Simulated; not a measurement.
# MgO2: which structure is lowest, part 3 of 3

Aim: relax 2 candidate structures of MgO2 by the same steps and rank them by energy.

DFT r2SCAN, scalar-relativistic, plane waves, PAW. Earlier steps stand in the parts before.

### Step 8. Relaxing cell and atoms (candidate B)

input.yaml reads:

```yaml
crystal:
  lattice:
    - [4.82861247, 0.0, 0.0]
    - [0.0, 4.82861247, 0.0]
    - [0.0, 0.0, 4.82861247]
  atoms:
    - { symbol: Mg, position: [0.0, 0.5, 0.5] }
    - { symbol: Mg, position: [0.5, 0.5, 0.0] }
    - { symbol: Mg, position: [0.5, 0.0, 0.5] }
    - { symbol: Mg, position: [0.0, 0.0, 0.0] }
    - { symbol: O, position: [0.41057556, 0.08942444, 0.91057556] }
    - { symbol: O, position: [0.08942444, 0.91057556, 0.41057556] }
    - { symbol: O, position: [0.91057556, 0.41057556, 0.08942444] }
    - { symbol: O, position: [0.58942444, 0.58942444, 0.58942444] }
    - { symbol: O, position: [0.41057556, 0.41057556, 0.41057556] }
    - { symbol: O, position: [0.08942444, 0.58942444, 0.91057556] }
    - { symbol: O, position: [0.91057556, 0.08942444, 0.58942444] }
    - { symbol: O, position: [0.58942444, 0.91057556, 0.08942444] }
basis:
  ecutwfc: 500
kpoints:
  mp_grid: { grid: [6, 6, 6] }
hamiltonian:
  xc: r2scan
scf:
  occupations: { method: gaussian, width: 0.02 }
output:
  forces: true
  stress: true
  eigenvalues: true
relax:
  adjacent_minimum: "off"
  f_tol: 0.01
  max_steps: 80
  cell: { stress_tol: 0.05 }
```

The run is started by

```
$ dft run input.yaml --threads 1 --pin off --max-ram 3072MiB --backend cpu --events-out ev --progress --plain --runs-dir out
```

Standard output:

```text
Warning: RAYON_NUM_THREADS=1 ignored (pool sized by the plan → 1); use --threads N
Engine: dft, aarch64-unknown-linux-gnu
Pseudopotentials: kind: paw
Pseudopotential: Mg, paw, valence charge 10, recommended cutoff 500 eV (meta_gga), Mg.paw
Pseudopotential: O, paw, valence charge 6, recommended cutoff 500 eV (meta_gga), O.paw
Functional definition: r2SCAN
  parameter k0 = 0.174
  parameter k1 = 0.065
  parameter a1 = 4.9479
  exchange = r2scan_x(k0 = k0, k1 = k1, a1 = a1)
  correlation = r2scan_c
Crystal: 12 atoms, lattice volume = 112.582 Å³
Basis set: ecut = 500 eV, 2897 PW (Γ), exchange–correlation on 144×144×144 points (64 copies of the dense FFT grid, shifted against one another)
Bands: 56, of which v1, the nominal top of the filled ones, is band 44 counted from 1 (43 counted from 0)
Symmetry: 24 space group operations
Space group: Pa-3 (ITA 205), of the structure as read, at distance tolerance 4.8e-5 Å
k-points: 24 of 216
Non-local potential: Mg, projectors of the file, l = 0: 3, l = 1: 2, l = 2: 1
Non-local potential: O, projectors of the file, l = 0: 2, l = 1: 2, l = 2: 1
PAW form: soft (Blöchl's): semilocal exchange-correlation on the pseudo side does not see the compensation charge
PAW frozen core: Mg, regenerated for the run's functional (the file was generated under x = pbe(κ = 0.804, μ = 0.2195149727645171), c = pbe(β = 0.06672455060314922))
PAW frozen core: O, regenerated for the run's functional (the file was generated under x = pbe(κ = 0.804, μ = 0.2195149727645171), c = pbe(β = 0.06672455060314922))
PAW one-centre angular grid: Mg, 302 points (default); XC on 224 Gauss nodes
PAW one-centre angular grid: O, 302 points (default); XC on 160 Gauss nodes
Initial density: superposition of atomic densities (neutral atoms: chi_scale 0, normalization atom), corrected by the library's trained network
Initial wavefunctions: pseudopotential atomic-orbital guess
Functional: x = r2scan, c = r2scan; τ floored in thin density (d = 2e-4 eV/Å³)
SCF iter   1: F=—  HF=-12255.619206 eV  |F-HF|=—  |Δ(HF+E_count)|=         —  Δρ=8.99e-3  dr2=2.57e-2  dr2_τ=5.45e-1  ethr=1.77e-3  ⟨swp⟩=6.5  Hψ=5705  notcnv=0  defer=1
preconditioner: auto → Resta (q_TF=auto, 2.619 Å⁻¹)  ε∞=3.3  [insulator: Δε(μ)=4.618 eV  Ē_g=17.128 eV  σ=0.020 eV  W_gap=1.00  n_scr=32 (ndim 8)  ℏωp=26.2 eV  f_vac=0.000  D(μ)=0.00/eV (n_scr^D=0)  ε∞_Penn≈3.3]
SCF iter   2: F=—  HF=-12255.927048 eV  |F-HF|=—  |Δ(HF+E_count)|=   3.08e-1  Δρ=4.35e-3  dr2=8.53e-3  dr2_τ=9.12e-4  ethr=2.92e-5  ⟨swp⟩=2.8  Hψ=2751  notcnv=0  defer=189
SCF iter   3: F=—  HF=-12255.928964 eV  |F-HF|=—  |Δ(HF+E_count)|=   1.92e-3  Δρ=1.45e-3  dr2=9.94e-4  dr2_τ=1.78e-4  ethr=9.70e-6  ⟨swp⟩=3.0  Hψ=2313  notcnv=0  defer=189
SCF iter   4: F=—  HF=-12255.929286 eV  |F-HF|=—  |Δ(HF+E_count)|=   3.22e-4  Δρ=2.45e-4  dr2=6.92e-5  dr2_τ=6.14e-6  ethr=1.13e-6  ⟨swp⟩=1.0  Hψ=1155  notcnv=0  defer=189
SCF iter   5: F=—  HF=-12255.929299 eV  |F-HF|=—  |Δ(HF+E_count)|=   1.31e-5  Δρ=6.44e-5  dr2=3.59e-6  dr2_τ=3.66e-7  ethr=7.86e-8  ⟨swp⟩=2.8  Hψ=1835  notcnv=0  defer=189
SCF iter   6: F=-12255.929300 eV  HF=-12255.929300 eV  |F-HF|=6.32e-9  |Δ(HF+E_count)|=   9.67e-7  Δρ=8.75e-6  dr2=7.68e-8  dr2_τ=8.10e-9  ethr=1.14e-10  ⟨swp⟩=10.1  Hψ=7023  notcnv=0
SCF 1 converged in 6 iterations: F = -12255.929300 eV  dr2 = 7.68e-8
relax step   1: F+E_penalty+E_count = -12255.92929974 eV  Δ(F+E_penalty+E_count) = +0.000e0 eV  max|allowed force component| = 1.213e-1 eV/Å  Δτ_max = 0.0000 Å  P = +0.157 GPa  Ω = 112.582 Å³  (6 SCF iters, dr2 threshold 1.00e-7 eV, accepted)
Crystal: 12 atoms, lattice volume = 112.753 Å³
Initial density: handed on by an earlier stage of this run
Initial wavefunctions: those handed on with the density
iter 1 solved again at ethr=4.39e-7 eV; its pass at ethr=3.10e-3 eV (dr2=3.87e-4 eV) is discarded
SCF iter   1: F=—  HF=-12255.931560 eV  |F-HF|=—  |Δ(HF+E_count)|=         —  Δρ=1.34e-3  dr2=4.08e-4  dr2_τ=1.90e-3  ethr=4.39e-7  ⟨swp⟩=3.0  Hψ=4905  notcnv=0
preconditioner: auto → Resta (q_TF=auto, 2.618 Å⁻¹)  ε∞=3.3  [insulator: Δε(μ)=4.680 eV  Ē_g=17.086 eV  σ=0.020 eV  W_gap=1.00  n_scr=32 (ndim 8)  ℏωp=26.2 eV  f_vac=0.000  D(μ)=0.00/eV (n_scr^D=0)  ε∞_Penn≈3.3]
SCF iter   2: F=—  HF=-12255.932176 eV  |F-HF|=—  |Δ(HF+E_count)|=   6.17e-4  Δρ=6.50e-4  dr2=6.84e-5  dr2_τ=1.74e-5  ethr=4.39e-7  ⟨swp⟩=2.0  Hψ=2208  notcnv=0
SCF iter   3: F=—  HF=-12255.932234 eV  |F-HF|=—  |Δ(HF+E_count)|=   5.74e-5  Δρ=1.47e-4  dr2=4.72e-6  dr2_τ=8.87e-7  ethr=7.77e-8  ⟨swp⟩=2.6  Hψ=2052  notcnv=0
SCF iter   4: F=-12255.932238 eV  HF=-12255.932238 eV  |F-HF|=4.12e-8  |Δ(HF+E_count)|=   4.17e-6  Δρ=1.53e-5  dr2=1.88e-7  dr2_τ=1.31e-8  ethr=1.05e-9  ⟨swp⟩=6.0  Hψ=5415  notcnv=0
SCF 2 converged in 4 iterations: F = -12255.932238 eV  dr2 = 1.88e-7
relax step   2: F+E_penalty+E_count = -12255.93223801 eV  Δ(F+E_penalty+E_count) = -2.938e-3 eV  max|allowed force component| = 6.624e-2 eV/Å  Δτ_max = 0.0022 Å  P = +0.091 GPa  Ω = 112.753 Å³  energy of the carried Pulay correction = -1.220e-4 eV  (4 SCF iters, dr2 threshold 9.20e-7 eV, accepted)
Crystal: 12 atoms, lattice volume = 112.971 Å³
iter 1 solved again at ethr=6.61e-7 eV; its pass at ethr=3.10e-3 eV (dr2=5.82e-4 eV) is discarded
SCF iter   1: F=—  HF=-12255.932370 eV  |F-HF|=—  |Δ(HF+E_count)|=         —  Δρ=1.63e-3  dr2=6.15e-4  dr2_τ=2.80e-3  ethr=6.61e-7  ⟨swp⟩=3.2  Hψ=5044  notcnv=0
preconditioner: auto → Resta (q_TF=auto, 2.617 Å⁻¹)  ε∞=3.3  [insulator: Δε(μ)=4.716 eV  Ē_g=17.090 eV  σ=0.020 eV  W_gap=1.00  n_scr=32 (ndim 8)  ℏωp=26.1 eV  f_vac=0.000  D(μ)=0.00/eV (n_scr^D=0)  ε∞_Penn≈3.3]
SCF iter   2: F=—  HF=-12255.933284 eV  |F-HF|=—  |Δ(HF+E_count)|=   9.14e-4  Δρ=7.89e-4  dr2=1.03e-4  dr2_τ=2.56e-5  ethr=6.61e-7  ⟨swp⟩=2.0  Hψ=2208  notcnv=0
SCF iter   3: F=—  HF=-12255.933370 eV  |F-HF|=—  |Δ(HF+E_count)|=   8.61e-5  Δρ=1.81e-4  dr2=7.42e-6  dr2_τ=1.32e-6  ethr=1.17e-7  ⟨swp⟩=2.5  Hψ=2038  notcnv=0
SCF iter   4: F=—  HF=-12255.933376 eV  |F-HF|=—  |Δ(HF+E_count)|=   6.30e-6  Δρ=1.87e-5  dr2=2.98e-7  dr2_τ=1.96e-8  ethr=8.43e-9  ⟨swp⟩=2.0  Hψ=2017  notcnv=0
SCF iter   5: F=-12255.933376 eV  HF=-12255.933376 eV  |F-HF|=6.25e-9  |Δ(HF+E_count)|=   8.75e-8  Δρ=4.32e-6  dr2=1.37e-8  dr2_τ=9.80e-10  ethr=3.12e-10  ⟨swp⟩=5.7  Hψ=4361  notcnv=0
SCF 3 converged in 5 iterations: F = -12255.933376 eV  dr2 = 1.37e-8
relax step   3: F+E_penalty+E_count = -12255.93337635 eV  Δ(F+E_penalty+E_count) = -1.138e-3 eV  max|allowed force component| = 1.585e-3 eV/Å  Δτ_max = 0.0027 Å  P = +0.009 GPa  Ω = 112.971 Å³  energy of the carried Pulay correction = -2.759e-4 eV  (5 SCF iters, dr2 threshold 2.74e-7 eV, accepted)
Initial wavefunctions: pseudopotential atomic-orbital guess (no wavefunctions were taken with the density)
iter 1 solved again at ethr=4.18e-9 eV; its pass at ethr=3.10e-3 eV (dr2=3.68e-6 eV) is discarded
SCF iter   1: F=—  HF=-12255.933574 eV  |F-HF|=—  |Δ(HF+E_count)|=         —  Δρ=9.65e-6  dr2=2.20e-8  dr2_τ=3.30e-8  ethr=4.18e-9  ⟨swp⟩=4.1  Hψ=10375  notcnv=0
preconditioner: auto → Resta (q_TF=auto, 2.617 Å⁻¹)  ε∞=3.3  [insulator: Δε(μ)=4.712 eV  Ē_g=17.088 eV  σ=0.020 eV  W_gap=1.00  n_scr=32 (ndim 8)  ℏωp=26.1 eV  f_vac=0.000  D(μ)=0.00/eV (n_scr^D=0)  ε∞_Penn≈3.3]
SCF iter   2: F=—  HF=-12255.933574 eV  |F-HF|=—  |Δ(HF+E_count)|=   7.58e-8  Δρ=5.22e-6  dr2=8.18e-9  dr2_τ=2.68e-9  ethr=2.50e-11  ⟨swp⟩=2.0  Hψ=1713  notcnv=0
SCF iter   3: F=—  HF=-12255.933574 eV  |F-HF|=—  |Δ(HF+E_count)|=   7.50e-9  Δρ=7.13e-7  dr2=4.70e-10  dr2_τ=6.27e-11  ethr=9.30e-12  ⟨swp⟩=2.0  Hψ=1771  notcnv=0
SCF iter   4: F=-12255.933574 eV  HF=-12255.933574 eV  |F-HF|=1.09e-11  |Δ(HF+E_count)|=  5.46e-11  Δρ=2.69e-7  dr2=4.03e-11  dr2_τ=7.01e-12  ethr=1.00e-12  ⟨swp⟩=5.3  Hψ=4640  notcnv=0
SCF 4 converged in 4 iterations: F = -12255.933574 eV  dr2 = 4.03e-11
relax step   4: F+E_penalty+E_count = -12255.93357407 eV  Δ(F+E_penalty+E_count) = -1.977e-4 eV  max|allowed force component| = 1.589e-3 eV/Å  Δτ_max = 0.0000 Å  P = +0.008 GPa  Ω = 112.971 Å³  stress off target by 7.52e-3 GPa  SCF on the basis re-selected at this cell (its energy is not comparable with the rows above)  (4 SCF iters)
basis re-selected at this cell: Δ(F+E_penalty+E_count) = -1.977e-4 eV, ΔP = -0.001 GPa vs the last step (what re-selecting the basis moved, of the pressure what is left beyond the Pulay correction that the steps carried, after the strain that the cell walked since its last selection, with what the two solves' SCF thresholds leave and, on support functions, any second-order correction that the steps lacked; it is no measure of the basis error at this ecutwfc). This SCF's stress stands 7.52e-3 GPa from its target on what of the cell is left free (relax.cell.stress_tol is 5.00e-2 GPa) and its largest allowed force component is 1.59e-3 eV/Å (relax.f_tol is 1.00e-2 eV/Å): within both
SCF converged after 4 iterations
Free energy (F): -12255.933574 eV
Harris-Foulkes:  -12255.933574 eV  (|F-HF|=1.09e-11)
Internal energy: -12255.933574 eV  (E = F + TS)
E sigma→0 (E₀):  -12255.933574 eV
Fermi energy:    8.939210 eV
--- Per-component energies (eV) ---
  E_band       = -1416.702502
  E_kinetic    = 1717.348157
  E_local      = -8047.867095  (includes V_loc(G=0)·N_el)
  E_nonlocal   = 763.879327
  E_hartree    = 2777.627277
  E_xc         = -698.501053
  E_vxc        = -1008.762383  (∫ρ·V_xc dr)
  E_paw        = -2461.308172  (= ΣΔE_a)
  E_vpaw       = -462.537163  (= ΣTr[D̂ρ^β])
  E_aug_tail   = 0.008328  (compensation charges beyond the density's cutoff)
  E_vtau       = 65.973468  (kinetic-family band-sum trace: ∫τ·v_τ [+ j·A + Jᵃ·Aᵃ] dr)
  E_ewald      = -6306.759984
  E_core_change = -0.360360  (= ΣΔE_core)
  E_smearing   = -0.000000  (= −TS)
  E_closure    = -0.000000  (closes the sum)
  Σ components = -12255.933574   (vs F -12255.933574, Δ=0.00e0)
--- Forces (eV/Å), atoms counted from 1 ---
  atom   1  Mg     0.00000000     0.00000000     0.00000000
  atom   2  Mg     0.00000000     0.00000000    -0.00000000
  atom   3  Mg     0.00000000    -0.00000000    -0.00000000
  atom   4  Mg    -0.00000000    -0.00000000     0.00000000
  atom   5  O     -0.00158854     0.00158854    -0.00158854
  atom   6  O      0.00158854    -0.00158854    -0.00158854
  atom   7  O     -0.00158854    -0.00158854     0.00158854
  atom   8  O      0.00158854     0.00158854     0.00158854
  atom   9  O     -0.00158854    -0.00158854    -0.00158854
  atom  10  O      0.00158854     0.00158854    -0.00158854
  atom  11  O     -0.00158854     0.00158854     0.00158854
  atom  12  O      0.00158854    -0.00158854     0.00158854
  max |Σ_I F_I| component: 2.60e-18 eV/Å
--- Stress (GPa, compression-positive) ---
        0.007517      -0.000000       0.000000
       -0.000000       0.007517       0.000000
        0.000000       0.000000       0.007517
  P = ⅓ Tr σ = 0.0075 GPa (0.075 kbar)
--- Band table (eV; the first three rows and the last of 24) ---
  k-point 0: bands = ["-68.7332", "-68.7316", "-68.7316", "-68.7316", "-33.8614", "-33.8614", "-33.8614", "-33.8545", "-33.8489", "-33.8489", "-33.8489", "-33.8463", "-33.8463", "-33.8405", "-33.8405", "-33.8405", "-15.5978", "-14.8141", "-14.8141", "-14.8141", "-8.9705", "-8.9705", "-8.9705", "-8.5648", "0.7385", "1.0856", "1.0856", "1.0856", "1.2966", "1.2966", "1.2966", "2.1906", "2.1906", "3.1899", "3.1899", "3.1899", "4.6990", "4.6990", "4.6990", "6.0954", "6.0954", "6.0954", "6.5833", "6.5833", "11.9606", "11.9606", "11.9606", "11.9826", "13.9577", "18.4347", "18.4347", "18.4347", "19.3606", "19.3606", "19.3606", "20.1971"]
  k-point 1: bands = ["-68.7331", "-68.7317", "-68.7316", "-68.7316", "-33.8606", "-33.8606", "-33.8602", "-33.8544", "-33.8497", "-33.8491", "-33.8484", "-33.8471", "-33.8461", "-33.8421", "-33.8411", "-33.8411", "-15.5455", "-14.8664", "-14.8079", "-14.8079", "-8.9715", "-8.9699", "-8.9528", "-8.6023", "0.5780", "0.6718", "0.9000", "1.0111", "1.4598", "1.5000", "1.7969", "2.0682", "2.2813", "3.0176", "3.0478", "3.2004", "4.8475", "4.9079", "4.9336", "6.0718", "6.0853", "6.1690", "6.4956", "6.5748", "11.6982", "11.8397", "11.9184", "11.9542", "14.4131", "18.2400", "18.3992", "18.4778", "19.1562", "19.1592", "19.4146", "20.1518"]
  k-point 2: bands = ["-68.7328", "-68.7320", "-68.7316", "-68.7316", "-33.8584", "-33.8583", "-33.8567", "-33.8543", "-33.8520", "-33.8496", "-33.8488", "-33.8473", "-33.8458", "-33.8454", "-33.8426", "-33.8424", "-15.4023", "-15.0096", "-14.7954", "-14.7953", "-8.9724", "-8.9697", "-8.8983", "-8.6970", "0.3407", "0.3425", "0.7459", "0.8605", "1.7008", "1.7784", "1.8799", "2.3016", "2.4428", "2.7433", "2.7669", "3.1544", "5.2410", "5.3334", "5.3687", "5.9934", "6.0128", "6.2118", "6.3223", "6.5395", "11.3821", "11.5704", "11.8432", "11.8837", "15.3346", "17.4007", "18.2747", "18.3982", "19.0519", "19.4280", "19.6970", "20.0168"]
  k-point 23: bands = ["-68.7320", "-68.7320", "-68.7320", "-68.7320", "-33.8654", "-33.8654", "-33.8654", "-33.8654", "-33.8443", "-33.8443", "-33.8443", "-33.8443", "-33.8421", "-33.8421", "-33.8421", "-33.8421", "-14.9444", "-14.9444", "-14.9444", "-14.9444", "-9.0165", "-9.0165", "-9.0165", "-9.0165", "1.0600", "1.0600", "1.0600", "1.0600", "1.0894", "1.0894", "1.0894", "1.0894", "3.1123", "3.1123", "3.1123", "3.1123", "5.8689", "5.8689", "5.8689", "5.8689", "6.0351", "6.0351", "6.0351", "6.0351", "11.8938", "11.8938", "11.8938", "11.8938", "16.9475", "16.9475", "16.9475", "16.9475", "19.0119", "19.0119", "19.0119", "19.0119"]
--- Relaxed structure (3 steps of the walk, 3 accepted, 1 SCFs on fresh bases) ---
  F+E_penalty+E_count = -12255.93357407 eV   max|allowed force component| = 1.589e-3 eV/Å   (the final SCF, on the basis selected at the relaxed cell)
  cell:  # Å, volume = 112.9709 Å³
    - [4.834173379817634, 1.8296334471678737e-33, -8.024708101613481e-36]
    - [1.765435782354966e-33, 4.834173379817634, 0.0]
    - [-8.024708101613481e-36, 0.0, 4.834173379817634]
  atoms:
    - { symbol: Mg, position: [-1.122685014817003e-20, 0.5, 0.5] }
    - { symbol: Mg, position: [0.5, 0.5, -3.742283382723336e-21] }
    - { symbol: Mg, position: [0.5, 1.1226850148170043e-20, 0.5] }
    - { symbol: Mg, position: [-1.1226850148170008e-20, 1.1226850148170016e-20, -3.742283382723344e-21] }
    - { symbol: O, position: [0.41116985998299227, 0.08883014001700772, 0.9111698599829922] }
    - { symbol: O, position: [0.08883014001700772, 0.9111698599829922, 0.41116985998299227] }
    - { symbol: O, position: [0.9111698599829922, 0.41116985998299227, 0.08883014001700772] }
    - { symbol: O, position: [0.5888301400170077, 0.5888301400170077, 0.5888301400170077] }
    - { symbol: O, position: [0.41116985998299227, 0.41116985998299227, 0.41116985998299227] }
    - { symbol: O, position: [0.08883014001700772, 0.5888301400170077, 0.9111698599829922] }
    - { symbol: O, position: [0.9111698599829922, 0.08883014001700772, 0.5888301400170077] }
    - { symbol: O, position: [0.5888301400170077, 0.9111698599829922, 0.08883014001700772] }
```

Run time: 70 s. Hardware: 1 thread of Arm Neoverse V1, shared host; peak memory 0.62 GiB.

Relaxation path:

```
step  E - E(step 1) (eV/cell)  largest force component (eV/Å)  pressure (GPa)  volume (Å³)
   1                   0.0000                          0.1213            0.16       112.58
   2                  -0.0029                          0.0662            0.09       112.75
   3                  -0.0041                          0.0016            0.01       112.97
   4                  -0.0043                          0.0016            0.01       112.97
```

Step 1 is the start. Step 4 repeats the geometry before it on a plane-wave basis chosen anew for that cell, so its energy need not be comparable with the rows above.

|  | before | after | change |
| --- | --- | --- | --- |
| a (Å) | 4.829 | 4.834 | +0.1 % |
| b (Å) | 4.829 | 4.834 | +0.1 % |
| c (Å) | 4.829 | 4.834 | +0.1 % |
| volume (Å³/atom) | 9.38 | 9.41 | +0.3 % |
| shortest distance (Å) | 1.496 | 1.488 | -0.6 % |
| space group (0.01 Å) | Pa-3 | Pa-3 | same |

Forces and stress were held to the start's 24 operations: a distortion of lower symmetry was not tested.

### Step 9. A further run, with the input changed

input.yaml reads:

```yaml
crystal:
  lattice:
    - [4.8341733798, 0.0, 0.0]
    - [0.0, 4.8341733798, 0.0]
    - [0.0, 0.0, 4.8341733798]
  atoms:
    - { symbol: Mg, position: [0.0, 0.5, 0.5] }
    - { symbol: Mg, position: [0.5, 0.5, 0.0] }
    - { symbol: Mg, position: [0.5, 0.0, 0.5] }
    - { symbol: Mg, position: [0.0, 0.0, 0.0] }
    - { symbol: O, position: [0.41116986, 0.08883014, 0.91116986] }
    - { symbol: O, position: [0.08883014, 0.91116986, 0.41116986] }
    - { symbol: O, position: [0.91116986, 0.41116986, 0.08883014] }
    - { symbol: O, position: [0.58883014, 0.58883014, 0.58883014] }
    - { symbol: O, position: [0.41116986, 0.41116986, 0.41116986] }
    - { symbol: O, position: [0.08883014, 0.58883014, 0.91116986] }
    - { symbol: O, position: [0.91116986, 0.08883014, 0.58883014] }
    - { symbol: O, position: [0.58883014, 0.91116986, 0.08883014] }
basis:
  ecutwfc: 500
kpoints:
  mp_grid: { grid: [6, 6, 6] }
hamiltonian:
  xc: r2scan
scf:
  occupations: { method: gaussian, width: 0.02 }
  mixing: { algorithm: broyden, beta: 1.0, ndim: 1, preconditioner: none }
  max_iter: 60
output:
  forces: true
  eigenvalues: true
  stress: true
```

The run is started by

```
$ dft run input.yaml --threads 1 --pin off --max-ram 3072MiB --backend cpu --events-out ev --progress --plain --runs-dir out
```

Standard output, shortened:

```text
Warning: RAYON_NUM_THREADS=1 ignored (pool sized by the plan → 1); use --threads N
[...]
[... 4 set-up lines as earlier in the session ...]
[...]
Crystal: 12 atoms, lattice volume = 112.971 Å³
[...]
  atom   5  O     -0.00169785     0.00169785    -0.00169785
  atom   6  O      0.00169785    -0.00169785    -0.00169785
  atom   7  O     -0.00169785    -0.00169785     0.00169785
  atom   8  O      0.00169785     0.00169785     0.00169785
[...]
--- Stress (GPa, compression-positive) ---
        0.008034       0.000000       0.000000
        0.000000       0.008034       0.000000
        0.000000       0.000000       0.008034
  P = ⅓ Tr σ = 0.0080 GPa (0.080 kbar)
--- Band table (eV; the first three rows and the last of 24) ---
[...]
```

Run time: 22 s. Hardware: 1 thread of Arm Neoverse V1, shared host; peak memory 0.58 GiB.

### Step 10. A look at that input

This run ends as converged. That alone doesn't make the input a sound one.

The suspect setting: scf.mixing.algorithm is broyden; scf.mixing.beta is 1.0; scf.mixing.ndim is 1; scf.mixing.preconditioner is none. The risk: mixing too aggressive. Here it did no harm, as the sound run's energy shows (within 1 meV an atom). Several mixing settings were changed at once, so this run can't tell how much each is to blame.

To undo it: delete scf.mixing.algorithm, scf.mixing.beta, scf.mixing.ndim and scf.mixing.preconditioner (the default then holds).

```csv
run,ending,energy change,pressure (GPa),gap (eV),force (eV/Å),cycles,time
step 8,converged,0,0.0,4.71,0.00,-,70 s
altered,converged,0.0 meV/atom,0.0,4.71,0.00,9,22 s
```

Same state: the changed mixing leaves the energy within 0.5 meV/atom.

### Step 11. Results

This closing draws on all 3 parts.

Formation energies count from the elements, computed with the same settings in runs not shown here.

| candidate | start | space group at the end | atoms | volume (Å³/atom) | energy above the lowest (meV/atom) | gap on the mesh (eV) | formation energy (eV/atom) |
| --- | --- | --- | --- | --- | --- | --- | --- |
| B | structure listed in a database for this formula (Pa-3, No. 205) | Pa-3 | 12 | 9.41 | 0.0 | 4.71 | -1.871 |
| A | structure listed in a database for this formula (R-3m, No. 166) | R-3m | 3 | 9.96 | 85.6 | 3.16 | -1.785 |

In words: The lowest is B, in Pa-3; A follows 86 meV/atom higher. Other structures, not tried here, may lie lower. With -1.87 eV/atom the lowest lies under the elements, which doesn't yet make it stable against other compounds of them.

These are semilocal Kohn-Sham gaps, which aren't the measured quantity. Such gaps usually fall short of the measured ones.
